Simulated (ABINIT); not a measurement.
Runs of ABINIT 10.8.3 (patched build) on Si. The structure is tetragonal, space group I4_1/amd (No. 141). Conventional cell: a = 4.743 Å, b = 4.743 Å, c = 2.659 Å, α = 90.00°, β = 90.00°, γ = 90.00°. Si (site symmetry -4m2) has 6 Si at 2.46 to 2.66 Å as nearest neighbours. This isn't the form of Si at room conditions, which is diamond.

```tsv
task	level	potentials or basis	cell	k mesh	cutoff (eV)	fine-grid cutoff	bands in the sums	broadening (eV)	scissor shift (eV)	tensor components	gap on the mesh (eV)	pressure (GPa)	relaxed volume (Å³/atom)
positron lifetime	LDA	JTH PAW LDA v2.0	as given	8 × 8 × 8	299	598.65 eV	-	-	-	-	none	-0.7	-
single point	LDA	PseudoDojo NC SR LDA v0.4.1 standard	as given	8 × 8 × 8	381	-	-	-	-	-	none	-1.0	-
optical spectrum	LDA	PseudoDojo NC SR LDA v0.4.1 standard	as given	12 × 12 × 12	381	-	10	0.1	0	[11, 33]	none	-1.1	-
relaxation of cell and atoms	PBEsol	PseudoDojo NC SR PBEsol v0.4 stringent	relaxed	8 × 8 × 8	490	-	-	-	-	-	none	0.0	(a)
relaxation of cell and atoms	LDA	PseudoDojo NC SR LDA v0.4.1 standard	relaxed	8 × 8 × 8	435	-	-	-	-	-	none	0.0	(b)
```

Alike in all rows: no spin polarisation; smearing fermi-dirac 0.05 eV.

Q: Estimate the missing entries.

A: (a) 15.07; (b) 14.84.

Caveats: the PAW basis is incomplete for the positron (some runs); the intraband (Drude) term is left out (some runs); spectra need much finer meshes, so this one isn't converged (some runs).

A k mesh can miss the band edges.

A gap of «none» marks a metal or a gap under the smearing width.

Not every run made on this cell is shown here.

Cost: 5 timed runs behind this (inputs of 2 atoms) took 4.8 to 54 s of wall time each (median 31 s), on one thread of Arm Neoverse V1 or Arm Neoverse V2. Among them: LDA single point, 4.8 s; LDA cell relaxation, 31 s; PBEsol cell relaxation, 54 s. Launch command of the longest: `abinit run.abi > log 2>&1`. The times give a sense of scale, and aren't a controlled comparison. The hosts were shared with other jobs, which can slow a run.
